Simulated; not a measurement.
# AlN: response to strain, part 2 of 2

AlN is deformed so: equal xx and yy strain of -2 %. What stress and forces result, by LAPW, PAW and all-electron datasets made for the crystal?

DFT PBE; a database cell (COD). «Crystal datasets» are all-electron PAW datasets made for this crystal. Earlier steps stand in the parts before.

### Step 5. All-electron PAW on datasets made for the crystal

input.yaml reads:

```yaml
crystal:
  lattice:
    - [3.0487821086, 0.0, 0.0]
    - [-1.5243910543, 2.6403227566, 0.0]
    - [0.0, 0.0, 4.978]
  atoms:
    - { symbol: Al, position: [0.3333333333, 0.6666666667, 0.0] }
    - { symbol: Al, position: [0.6666666667, 0.3333333333, 0.5] }
    - { symbol: "N", position: [0.3333333333, 0.6666666667, 0.385] }
    - { symbol: "N", position: [0.6666666667, 0.3333333333, 0.885] }
kpoints:
  mp_grid: { grid: [11, 11, 6] }
scf:
  occupations: { method: fermi_dirac, width: 0.02 }
hamiltonian:
  xc: pbe
  pseudopotentials: { kind: all_electron, datasets: crystal }
output:
  forces: true
  stress: true
  eigenvalues: true
  efg: { contact_densities: true }
```

The run is started by

```
$ dft run input.yaml --threads 1 --pin off --max-ram 4096MiB --backend cpu --events-out ev --progress --plain --runs-dir out
```

Output:

```text
hamiltonian.pseudopotentials.datasets: crystal makes datasets for this crystal and solves the spheres of its atoms anew in each pass: cutoff 380.0 eV, the density's 1900.0 eV; for an error of 0.50 meV an atom under PBE, 2.0 meV for the cell; an energy difference from a run of another recipe may be off by several times the error for the cell, under r2SCAN by more, where some 0.1 meV an atom stays at smaller errors; N in spheres of 0.979 Å, 5 of its electrons in bands; Al in spheres of 0.868 Å, 3 of its electrons in bands, 8 on its site; only band paths and densities of states list, in semicore columns, the levels of the semicore shells that are solved separately: 2s of Al, 2p of Al
Engine: dft
Pseudopotentials: kind: all_electron
Pseudopotential: Al, paw, valence charge 11, recommended cutoff 380 eV (normal), Koelling and Harmon's equation, gaussian nucleus
Pseudopotential: N, paw, valence charge 5, recommended cutoff 380 eV (normal), Koelling and Harmon's equation, gaussian nucleus
Functional definition: PBE
  parameter kappa = 0.804
  parameter beta = 0.06672455060314922
  exchange = pbe_x(kappa = kappa, mu = beta*pi^2/3)
  correlation = pbe_c(beta = beta)
Crystal: 4 atoms, lattice volume = 40.072 Å³
Basis set: ecut = 380 eV, 687 PW (Γ), exchange–correlation on 48×48×72 points (8 copies of the dense FFT grid, shifted against one another)
Bands: 12, of which v1, the nominal top of the filled ones, is band 8 counted from 1 (7 counted from 0)
Symmetry: 12 space group operations
Space group: P63mc (ITA 186), of the structure as read, at distance tolerance 3.4e-5 Å
k-points: 64 of 726 (time reversal used)
Non-local potential: Al, projectors of the file, l = 0: 1, l = 1: 1
Non-local potential: N, projectors of the file, l = 0: 1, l = 1: 2
PAW form: soft (Blöchl's): semilocal exchange-correlation on the pseudo side does not see the compensation charge
PAW one-centre angular grid: Al, 110 points (default); XC on its mesh's 1851 points in the sphere
PAW one-centre angular grid: N, 110 points (default); XC on its mesh's 1949 points in the sphere
Initial density: superposition of atomic densities (neutral atoms: chi_scale 0, normalization atom)
Initial wavefunctions: pseudopotential atomic-orbital guess
Functional: x = pbe(κ = 0.804, μ = 0.2195149727645171), c = pbe(β = 0.06672455060314922)
iter 1 solved again at ethr=1.00e-1 eV; its pass at ethr=1.00e-1 eV (dr2=1.68e1 eV) is discarded
SCF iter   1: F=—  HF=-16205.259429 eV  |F-HF|=—  |Δ(HF+E_count)|=         —  Δρ=1.94e-1  dr2=1.67e1  ethr=1.00e-1  ⟨swp⟩=2.0  Hψ=4738  notcnv=0
preconditioner: auto → none  [insulator: Δε(μ)=6.089 eV  Ē_g=14.994 eV  σ=0.020 eV  W_gap=1.00  n_scr=2 (ndim 8)  ℏωp=23.5 eV  f_vac=0.000  D(μ)=0.00/eV (n_scr^D=0)  ε∞_Penn≈3.4]
SCF iter   2: F=—  HF=-16201.189835 eV  |F-HF|=—  |Δ(HF+E_count)|=    4.07e0  Δρ=8.84e-2  dr2=1.84e0  ethr=1.00e-1  ⟨swp⟩=3.4  Hψ=2246  notcnv=0
iter 3 solved again at ethr=7.15e-4 eV; its pass at ethr=1.15e-2 eV (dr2=1.14e-1 eV) is discarded
SCF iter   3: F=—  HF=-16200.672172 eV  |F-HF|=—  |Δ(HF+E_count)|=   5.18e-1  Δρ=2.32e-2  dr2=1.13e-1  ethr=7.15e-4  ⟨swp⟩=2.4  Hψ=3564  notcnv=0  defer=7
SCF iter   4: F=—  HF=-16200.694189 eV  |F-HF|=—  |Δ(HF+E_count)|=   2.20e-2  Δρ=3.24e-3  dr2=3.39e-3  ethr=7.07e-4  ⟨swp⟩=2.0  Hψ=1539  notcnv=0  defer=3
SCF iter   5: F=—  HF=-16200.694582 eV  |F-HF|=—  |Δ(HF+E_count)|=   3.93e-4  Δρ=5.47e-4  dr2=8.19e-5  ethr=2.12e-5  ⟨swp⟩=3.8  Hψ=2522  notcnv=0  defer=10
SCF iter   6: F=—  HF=-16200.694675 eV  |F-HF|=—  |Δ(HF+E_count)|=   9.32e-5  Δρ=1.24e-4  dr2=2.26e-6  ethr=5.12e-7  ⟨swp⟩=3.1  Hψ=1802  notcnv=0  defer=4
SCF iter   7: F=—  HF=-16200.694680 eV  |F-HF|=—  |Δ(HF+E_count)|=   5.11e-6  Δρ=2.72e-5  dr2=1.68e-7  ethr=1.41e-8  ⟨swp⟩=3.0  Hψ=1810  notcnv=0
SCF iter   8: F=-16200.694680 eV  HF=-16200.694680 eV  |F-HF|=2.01e-8  |Δ(HF+E_count)|=   4.49e-8  Δρ=1.03e-5  dr2=2.45e-8  ethr=1.05e-9  ⟨swp⟩=2.0  Hψ=1284  notcnv=0
SCF 1 converged in 8 iterations: F = -16200.694678 eV  dr2 = 2.45e-8
  Residual-converged pass: ⟨swp⟩=3.5  Hψ=1834  notcnv=0  max |occ|·‖R‖ = 6.6e-6 eV (tolerance 6.7e-6 eV)  dr2=2.44e-8  dr2_onsite=1.41e-8  max |Δocc| = 0.0e0
SCF converged after 8 iterations
Free energy (F): -16200.694678 eV
Harris-Foulkes:  -16200.694678 eV  (|F-HF|=2.01e-8)
Internal energy: -16200.694678 eV  (E = F + TS)
E sigma→0 (E₀):  -16200.694678 eV
Past the cutoff: the bands carry plane waves up to 1.75 times it, of which those up to 1.5 times it add -0.000166 eV an atom, each by itself; the spheres take 0.000130 eV an atom off the energy for waves past 1.75 times it
By the cutoff:   a pressure is off by up to 0.008 GPa (1.2 times the spheres' own share and the shells' term, over an atom's volume, and 0.004 GPa: a bound that held against runs at twice the plane waves)
Past the cutoffs: a stress includes 0.0087 GPa for waves and charges beyond them, in addition to the slope of what the spheres take
In the spheres:  the bands' charges fall short by 5.1e-7 e at most (sound up to 1e-3), those of shells solved beside the bands by 3.4e-7 e (sound up to 5e-4)
Fermi energy:    11.462247 eV
--- Per-component energies (eV) ---
  The terms above E_closure are by the made datasets' own strengths, without shells solved beside the bands.
--- Forces (eV/Å), atoms counted from 1 ---
  atom   1  Al     0.00000000    -0.00000000     0.44342925
  atom   2  Al     0.00000000     0.00000000     0.44342925
  atom   3  N     -0.00000000    -0.00000000    -0.44343806
  atom   4  N      0.00000000     0.00000000    -0.44343806
  max |Σ_I F_I| component: 1.76e-5 eV/Å
--- Stress (GPa, compression-positive) ---
       17.443706       0.000000       0.000000
        0.000000      17.443706       0.000000
        0.000000       0.000000       5.724842
  P = ⅓ Tr σ = 13.5374 GPa (135.374 kbar)
  It holds what live shells' own plane waves past their cutoff add
--- PAW observables at the nuclei: V_zz in 10²¹ V/m², potentials from the cell's mean, atoms counted from 1 ---
  atom   1  Al V_zz =    +1.323609   η = 0.0000   by run symmetry: allowed
            electrostatic potential = -1231.833336 V   contact ρ = 10087.767804 e/Å³
  atom   2  Al V_zz =    +1.323609   η = 0.0000   by run symmetry: allowed
            electrostatic potential = -1231.833336 V   contact ρ = 10087.767804 e/Å³
  atom   3  N  V_zz =    +0.462031   η = 0.0000   by run symmetry: allowed
            electrostatic potential = -517.399810 V   contact ρ = 1412.742335 e/Å³
  atom   4  N  V_zz =    +0.462031   η = 0.0000   by run symmetry: allowed
            electrostatic potential = -517.399810 V   contact ρ = 1412.742335 e/Å³
--- Band table (eV; the first three rows and the last of 64) ---
  k-point 0: bands = ["-6.2514", "-4.0623", "2.9729", "8.3605", "8.3605", "8.9661", "8.9661", "9.1730", "13.7405", "16.4225"]
  k-point 1: bands = ["-6.1435", "-4.2753", "3.3567", "8.3990", "8.3990", "8.5542", "8.9235", "8.9235", "14.2489", "16.4798"]
  k-point 2: bands = ["-5.8305", "-4.7801", "4.3634", "7.2195", "8.5056", "8.5056", "8.8084", "8.8084", "15.2459", "16.5060"]
  k-point 63: bands = ["-3.5517", "-3.5517", "4.1552", "4.1552", "5.3870", "5.3870", "8.3271", "8.3271", "16.3110", "16.3110"]
```

Run time: 14 s. Hardware: 1 thread of Arm Neoverse V1, shared host; peak memory 0.59 GiB.

Result: pressure 13.54 GPa; gap on the k mesh 4.57 eV; largest force 0.443 eV/Å; Vzz Al1 1.32 (η = 0.00), N3 0.46 (η = 0.00) (10²¹ V/m²).

### Step 6. Stress and forces compared

Stress (GPa, compression positive):

| method | xx | yy | zz | yz | xz | xy |
| --- | --- | --- | --- | --- | --- | --- |
| LAPW | 17.45 | 17.45 | 5.73 | 0.00 | 0.00 | 0.00 |
| PAW | 17.56 | 17.56 | 5.82 | 0.00 | 0.00 | 0.00 |
| crystal datasets | 17.44 | 17.44 | 5.72 | 0.00 | 0.00 | 0.00 |

Forces (eV/Å):

| atom | LAPW x | LAPW y | LAPW z | PAW x | PAW y | PAW z | crystal datasets x | crystal datasets y | crystal datasets z |
| --- | --- | --- | --- | --- | --- | --- | --- | --- | --- |
| Al1 | 0.000 | 0.000 | 0.443 | 0.000 | 0.000 | 0.442 | 0.000 | 0.000 | 0.443 |
| Al2 | 0.000 | 0.000 | 0.443 | 0.000 | 0.000 | 0.442 | 0.000 | 0.000 | 0.443 |
| N3 | 0.000 | 0.000 | -0.443 | 0.000 | 0.000 | -0.442 | 0.000 | 0.000 | -0.443 |
| N4 | 0.000 | 0.000 | -0.443 | 0.000 | 0.000 | -0.442 | 0.000 | 0.000 | -0.443 |

```
          method  pressure (GPa)  gap on the k mesh (eV)  largest force (eV/Å)  Vzz Al1 (10²¹ V/m²)  Vzz N3 (10²¹ V/m²)  SCF cycles, all passes
            LAPW           13.54                    4.57                 0.443                    –                   –                       7
             PAW           13.65                    4.56                 0.442                 1.33                0.46                       6
crystal datasets           13.54                    4.57                 0.443                 1.32                0.46                       8
```

### Step 7. Results

This closing draws on all 2 parts.

| quantity | value |
| --- | --- |
| pressure | LAPW 13.54, PAW 13.65, crystal datasets 13.54 GPa |
| largest shear or deviatoric stress (LAPW) | 7.81 GPa |

**Reading.** The largest part of the stress beyond the pressure is 7.81 GPa in size, in the zz component; the atoms are carried along and not relaxed. No run of the undeformed cell stands beside it, so the pressure holds what the given cell had before the change. PAW: stress within 0.12 GPa of LAPW, forces within 2 meV/Å. Crystal datasets: stress within 0.01 GPa of LAPW, forces within 1 meV/Å.
